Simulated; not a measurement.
# ScPd3: a listed cell, distorted in several ways, part 2 of 2

A set of self-consistent runs on ScPd3 under moves of single atoms, further strains and shifts, swapped elements, to map its energy surface near the listed cell.

DFT PBEsol, scalar-relativistic, plane waves, PAW. Earlier steps stand in the parts before.

## 6. One element swapped, cell strained: Pd → Nb

input.yaml

```yaml
crystal:
  lattice:
    - [4.4554795862, 0.0, 0.0]
    - [0.0, 4.4554795862, 0.0]
    - [0.0, 0.0, 4.4554795862]
  atoms:
    - { symbol: Sc, position: [0.0, 0.0, 0.0] }
    - { symbol: Nb, position: [0.0, 0.5, 0.5] }
    - { symbol: Nb, position: [0.5, 0.0, 0.5] }
    - { symbol: Nb, position: [0.5, 0.5, 0.0] }
basis:
  ecutwfc: 420
kpoints:
  mp_grid: { grid: [10, 10, 10] }
hamiltonian:
  xc: pbesol
scf:
  occupations: { method: gaussian, width: 0.1 }
output:
  forces: true
  stress: true
  eigenvalues: true
  populations: true
  write_density: true
  write_potential: true
  elf: true
  volumetric_format: npy
```

Started as:

```
> dft run input.yaml --threads 1 --pin off --max-ram 1331MiB --backend cpu --events-out ev --progress --plain --runs-dir out
```

What it wrote, shortened:

```text
Warning: RAYON_NUM_THREADS=1 ignored (pool sized by the plan → 1); use --threads N
[...]
Pseudopotentials: kind: paw
Pseudopotential: Sc, paw, valence charge 11, recommended cutoff 420 eV (normal), Sc.paw
Pseudopotential: Nb, paw, valence charge 13, recommended cutoff 420 eV (normal), Nb.paw
Functional definition: PBEsol
[...]
Crystal: 4 atoms, lattice volume = 88.447 Å³
Basis set: ecut = 420 eV, 1743 PW (Γ), exchange–correlation on 60×60×60 points (8 copies of the dense FFT grid, shifted against one another)
Bands: 30, of which v1, the nominal top of the filled ones, is band 25 counted from 1 (24 counted from 0)
Symmetry: 48 space group operations
Space group: Pm-3m (ITA 221), of the structure as read, at distance tolerance 4.5e-5 Å
k-points: 56 of 1000
[...]
SCF iter   1: F=—  HF=-15595.761885 eV  |F-HF|=—  |Δ(HF+E_count)|=         —  Δρ=7.88e-3  dr2=7.20e-2  ethr=1.77e-3  ⟨swp⟩=4.1  Hψ=6366  notcnv=0
[...]
SCF converged after 6 iterations
Free energy (F): -15595.744454 eV
[...]
E sigma→0 (E₀):  -15595.726602 eV
Entropy (-TS):   -0.035704 eV (-8.926 meV/atom)
Fermi energy:    13.138578 eV
[...]
--- Forces (eV/Å), atoms counted from 1 ---
  atom   1  Sc     0.00000000    -0.00000000    -0.00000000
  atom   2  Nb     0.00000000    -0.00000000    -0.00000000
  atom   3  Nb     0.00000000    -0.00000000    -0.00000000
  atom   4  Nb     0.00000000     0.00000000     0.00000000
[...]
--- Stress (GPa, compression-positive) ---
      -17.108683       0.000000       0.000000
        0.000000     -17.108683       0.000000
        0.000000       0.000000     -17.108683
  P = ⅓ Tr σ = -17.1087 GPa (-171.087 kbar)
--- Band table (eV; the first three rows and the last of 56) ---
[...]
--- Löwdin populations: 4 sites ---
  site symbol       q [e]
     0     Sc     10.4235
     1     Nb     13.0904
     2     Nb     13.0904
     3     Nb     13.0904
  spilling = 0.006108 (of n_electrons = 50.000000)
```

It took 16 s on 1 thread of an x86-64 CPU, shared host; peak memory 0.43 GiB.

Per atom:

```
atom  Löwdin electrons
 Sc1             10.42
 Nb2             13.09
 Nb3             13.09
 Nb4             13.09
```

The Löwdin counts miss 0.31 of the 50 electrons, which the atomic orbitals do not span, so they are no charges.

Density in a lattice plane of the grid's cell (edges 4.46 and 4.46 Å, at 0.000 of the third edge), which holds Sc and Nb.

Ten even steps from '0' (0.12 e/Å³) to '9' (7.39 e/Å³):
```
997410000000000000001479
764200000000000000000246
321000000000000000000012
000000000000000000000000
000000000000000000000000
000000000001110000000000
000000000123332100000000
000000001245654210000000
000000002466666420000000
000000002466666420000000
000000002466666420000000
000000001245654210000000
000000000123332100000000
000000000001110000000000
000000000000000000000000
000000000000000000000000
321000000000000000000012
764200000000000000000246
997410000000000000001479
998420000000000000002489
```
Columns run along the first of these edges and rows up along the second, over one cell in 24 and 20 even steps from the bottom left corner. Atoms in the plane (fractional): Sc at (0.00, 0.00), Nb at (0.50, 0.50).

ELF in the same plane.

Values, 12 rows by 12 columns:
```
0.52 0.72 0.48 0.09 0.30 0.50 0.53 0.50 0.30 0.09 0.48 0.72
0.62 0.48 0.14 0.14 0.29 0.29 0.26 0.29 0.29 0.14 0.14 0.48
0.10 0.09 0.14 0.21 0.17 0.16 0.17 0.16 0.17 0.21 0.14 0.09
0.28 0.30 0.29 0.17 0.25 0.54 0.63 0.54 0.25 0.17 0.29 0.30
0.55 0.50 0.29 0.16 0.54 0.73 0.61 0.73 0.54 0.16 0.29 0.50
0.61 0.53 0.26 0.17 0.63 0.61 0.17 0.61 0.63 0.17 0.26 0.53
0.55 0.50 0.29 0.16 0.54 0.73 0.61 0.73 0.54 0.16 0.29 0.50
0.28 0.30 0.29 0.17 0.25 0.54 0.63 0.54 0.25 0.17 0.29 0.30
0.10 0.09 0.14 0.21 0.17 0.16 0.17 0.16 0.17 0.21 0.14 0.09
0.62 0.48 0.14 0.14 0.29 0.29 0.26 0.29 0.29 0.14 0.14 0.48
0.52 0.72 0.48 0.09 0.30 0.50 0.53 0.50 0.30 0.09 0.48 0.72
0.00 0.52 0.62 0.10 0.28 0.55 0.61 0.55 0.28 0.10 0.62 0.52
```
Columns run along the first of these edges and rows up along the second, over one cell in 12 and 12 even steps from the bottom left corner. Atoms in the plane (fractional): Sc at (0.00, 0.00), Nb at (0.50, 0.50).

Both are smooth fields of the valence electrons: close to the nuclei they are not physical.

Outside the cores ELF peaks at 0.64 between the atoms, 1.9 Å from Nb.

## 7. A change within a subgroup

Against the listed cell: strain xx, yy, zz, yz, xz, xy = +2.7, +2.7, +2.7, +2.0, -2.0, +2.0 %.

input.yaml

```yaml
crystal:
  lattice:
    - [4.07790936, 0.07938, -0.07938]
    - [0.07938, 4.07790936, 0.07938]
    - [-0.07938, 0.07938, 4.07790936]
  atoms:
    - { symbol: Sc, position: [0.0, 0.0, 0.0] }
    - { symbol: Pd, position: [0.0, 0.5, 0.5] }
    - { symbol: Pd, position: [0.5, 0.0, 0.5] }
    - { symbol: Pd, position: [0.5, 0.5, 0.0] }
basis:
  ecutwfc: 420
kpoints:
  mp_grid: { grid: [9, 9, 9] }
hamiltonian:
  xc: pbesol
scf:
  occupations: { method: gaussian, width: 0.1 }
output:
  forces: true
  stress: true
  eigenvalues: true
  write_density: true
  write_potential: true
  elf: true
  volumetric_format: npy
```

Started as:

```
> dft run input.yaml --threads 1 --pin off --max-ram 1331MiB --backend cpu --events-out ev --progress --plain --runs-dir out
```

What it wrote, shortened:

```text
Warning: RAYON_NUM_THREADS=1 ignored (pool sized by the plan → 1); use --threads N
[...]
Pseudopotentials: kind: paw
Pseudopotential: Sc, paw, valence charge 11, recommended cutoff 420 eV (normal), Sc.paw
Pseudopotential: Pd, paw, valence charge 18, recommended cutoff 420 eV (normal), Pd.paw
Functional definition: PBEsol
[...]
Crystal: 4 atoms, lattice volume = 67.735 Å³
Basis set: ecut = 420 eV, 1309 PW (Γ), exchange–correlation on 60×60×60 points (8 copies of the dense FFT grid, shifted against one another)
Bands: 39, of which v1, the nominal top of the filled ones, is band 33 counted from 1 (32 counted from 0)
Symmetry: 12 space group operations
Space group: R-3m (ITA 166), of the structure as read, at distance tolerance 4.1e-5 Å
k-points: 85 of 729
[...]
SCF iter   1: F=—  HF=-22834.445914 eV  |F-HF|=—  |Δ(HF+E_count)|=         —  Δρ=1.22e-2  dr2=1.28e-1  ethr=1.77e-3  ⟨swp⟩=4.6  Hψ=11282  notcnv=0
[...]
SCF iter   6: F=-22834.426247 eV  HF=-22834.426247 eV  |F-HF|=3.42e-10  |Δ(HF+E_count)|=   9.97e-8  Δρ=6.04e-6  dr2=1.62e-8  ethr=1.54e-10  ⟨swp⟩=10.3  Hψ=20119  notcnv=0
[...]
SCF converged after 6 iterations
Free energy (F): -22834.426247 eV
[...]
E sigma→0 (E₀):  -22834.418719 eV
Entropy (-TS):   -0.015056 eV (-3.764 meV/atom)
Fermi energy:    15.932004 eV
[...]
--- Forces (eV/Å), atoms counted from 1 ---
  atom   1  Sc     0.00000000    -0.00000000     0.00000000
  atom   2  Pd    -0.00000000    -0.00000000     0.00000000
  atom   3  Pd     0.00000000     0.00000000    -0.00000000
  atom   4  Pd    -0.00000000     0.00000000    -0.00000000
[...]
--- Stress (GPa, compression-positive) ---
      -12.678994      -2.360202       2.360202
       -2.360202     -12.678994      -2.360202
        2.360202      -2.360202     -12.678994
  P = ⅓ Tr σ = -12.6790 GPa (-126.790 kbar)
--- Band table (eV; the first three rows and the last of 85) ---
[...]
```

Wall time 19 s (1 thread of an x86-64 CPU, shared host); peak memory 0.46 GiB.

Axes a, b and c in the maps are those of this run's conventional cell (a, b, c = 5.879, 5.879, 6.788 Å).

Density in a lattice plane of the grid's cell (edges 5.88 and 5.88 Å, at 0.000 of the third edge), which holds Sc and Pd.

Ten even steps from ' ' (0.15 e/Å³) to '@' (13.61 e/Å³):
```
==--..            --**%%%%**::            ..--==
::..              ::==++==::              ..::--
                  ......                        
                                                
                                                
                                                
  ......                  ......                
==++==::              ::==++++::              ::
%%%%**--            ::**%%%%**--            ::**
@@@@**::          ::**@@@@@@**::          ::**@@
%%**::            --**%%%%**::            --**%%
==::              ::++++==::              ::==++
                  ......                  ......
                                                
                                                
                                                
                          ......                
::--::..              ::==++==::              ..
====--..            ::**%%%%**--            ..--
++++--..          ::**@@@@@@**::          ..--++
```
Columns run along the first of these edges and rows up along the second, over one cell in 24 and 20 even steps from the bottom left corner. Atoms in the plane (fractional): Sc at (0.00, 0.00), Pd at (0.00, 0.50), Pd at (0.50, 0.00), Pd at (0.50, 0.50).

ELF in the same plane.

Ten even steps from '0' (0.00) to '9' (0.75):
```
488412335665566533115985
983113335677764332116999
521233234565433332113677
112333222333223332111111
233322222222222333211112
333332222222233333332233
566543222223456643333334
777653222246777753233346
556653222466556653222466
246632223664246632223664
566422235665566422235665
764333235777764222235677
543333334665432222234566
333223333333222222223333
221111233322222222222333
111111123332233322233321
577631123333456543233212
999961123346777653331138
458951133566556653321488
038821234664246643212883
```
Columns run along the first of these edges and rows up along the second, over one cell in 24 and 20 even steps from the bottom left corner. Atoms in the plane (fractional): Sc at (0.00, 0.00), Pd at (0.00, 0.50), Pd at (0.50, 0.00), Pd at (0.50, 0.50).

Both are smooth fields of the valence electrons: close to the nuclei they are not physical.

## 8. A change within the space group

The change: strain xx, yy, zz, yz, xz, xy = -3.2, -3.2, -3.2, +0.0, +0.0, +0.0 %.

input.yaml

```yaml
crystal:
  lattice:
    - [3.84338115, 0.0, 0.0]
    - [0.0, 3.84338115, 0.0]
    - [0.0, 0.0, 3.84338115]
  atoms:
    - { symbol: Sc, position: [0.0, 0.0, 0.0] }
    - { symbol: Pd, position: [0.0, 0.5, 0.5] }
    - { symbol: Pd, position: [0.5, 0.0, 0.5] }
    - { symbol: Pd, position: [0.5, 0.5, 0.0] }
basis:
  ecutwfc: 420
kpoints:
  mp_grid: { grid: [10, 10, 10] }
hamiltonian:
  xc: pbesol
scf:
  occupations: { method: gaussian, width: 0.1 }
output:
  forces: true
  stress: true
  eigenvalues: true
  populations: true
```

Started as:

```
> dft run input.yaml --threads 1 --pin off --max-ram 1331MiB --backend cpu --events-out ev --progress --plain --runs-dir out
```

What it wrote, shortened:

```text
Warning: RAYON_NUM_THREADS=1 ignored (pool sized by the plan → 1); use --threads N
[...]
Pseudopotentials: kind: paw
Pseudopotential: Sc, paw, valence charge 11, recommended cutoff 420 eV (normal), Sc.paw
Pseudopotential: Pd, paw, valence charge 18, recommended cutoff 420 eV (normal), Pd.paw
Functional definition: PBEsol
[...]
Crystal: 4 atoms, lattice volume = 56.773 Å³
Basis set: ecut = 420 eV, 1141 PW (Γ), exchange–correlation on 54×54×54 points (8 copies of the dense FFT grid, shifted against one another)
Bands: 39, of which v1, the nominal top of the filled ones, is band 33 counted from 1 (32 counted from 0)
Symmetry: 48 space group operations
Space group: Pm-3m (ITA 221), of the structure as read, at distance tolerance 3.8e-5 Å
k-points: 56 of 1000
[...]
SCF iter   1: F=—  HF=-22834.599326 eV  |F-HF|=—  |Δ(HF+E_count)|=         —  Δρ=1.38e-2  dr2=1.41e-1  ethr=1.77e-3  ⟨swp⟩=5.4  Hψ=7507  notcnv=0
[...]
SCF converged after 6 iterations
Free energy (F): -22834.578750 eV
[...]
E sigma→0 (E₀):  -22834.571575 eV
Entropy (-TS):   -0.014351 eV (-3.588 meV/atom)
Fermi energy:    20.040018 eV
[...]
--- Forces (eV/Å), atoms counted from 1 ---
  atom   1  Sc     0.00000000     0.00000000     0.00000000
  atom   2  Pd     0.00000000     0.00000000     0.00000000
  atom   3  Pd     0.00000000    -0.00000000    -0.00000000
  atom   4  Pd     0.00000000    -0.00000000     0.00000000
[...]
--- Stress (GPa, compression-positive) ---
       15.605980       0.000000      -0.000000
        0.000000      15.605980       0.000000
        0.000000      -0.000000      15.605980
  P = ⅓ Tr σ = 15.6060 GPa (156.060 kbar)
--- Band table (eV; the first three rows and the last of 56) ---
[...]
--- Löwdin populations: 4 sites ---
  site symbol       q [e]
     0     Sc     11.7014
     1     Pd     17.3659
     2     Pd     17.3659
     3     Pd     17.3659
  spilling = 0.018475 (of n_electrons = 65.000000)
```

It took 10 s on 1 thread of an x86-64 CPU, shared host; peak memory 0.4 GiB.

Site by site:

```
atom  Löwdin electrons
 Sc1             11.70
 Pd2             17.37
 Pd3             17.37
 Pd4             17.37
```

The Löwdin counts miss 1.20 of the 65 electrons, which the atomic orbitals do not span, so they are no charges.

## 9. All points side by side

The summary covers parts 1 to 2.

```
step                                         case  energy (meV/atom)  pressure (GPa)  largest force (eV/Å)  gap on the mesh (eV)
   2                   a change within a subgroup               +0.0            11.7                  0.00                  0.00
   3                      a single atom displaced            -218.4*            -3.1                  0.21                  0.00
   4                   a change within a subgroup            -145.1*            -5.9                  0.32                  0.00
   6  one element swapped, cell strained: Pd → Nb                n/a           -17.1                  0.00                  0.00
   7                   a change within a subgroup             -133.1           -12.7                  0.00                  0.00
   8              a change within the space group            -171.3*            15.6                  0.00                  0.00
```

Energies are counted from step 2, with the smearing taken to zero; a star marks another k mesh, which can shift energies by itself, so starred rows don't rank against the others. Other atoms or functionals have another zero of energy (n/a). A gap of 0.00 means none on the mesh at this level.

**Reading.** Among the distorted cells of the listed formula and level the largest force, 0.32 eV/Å, acts on Pd3 in step 4. The distorted cells of the listed formula and level show no gap on the mesh.
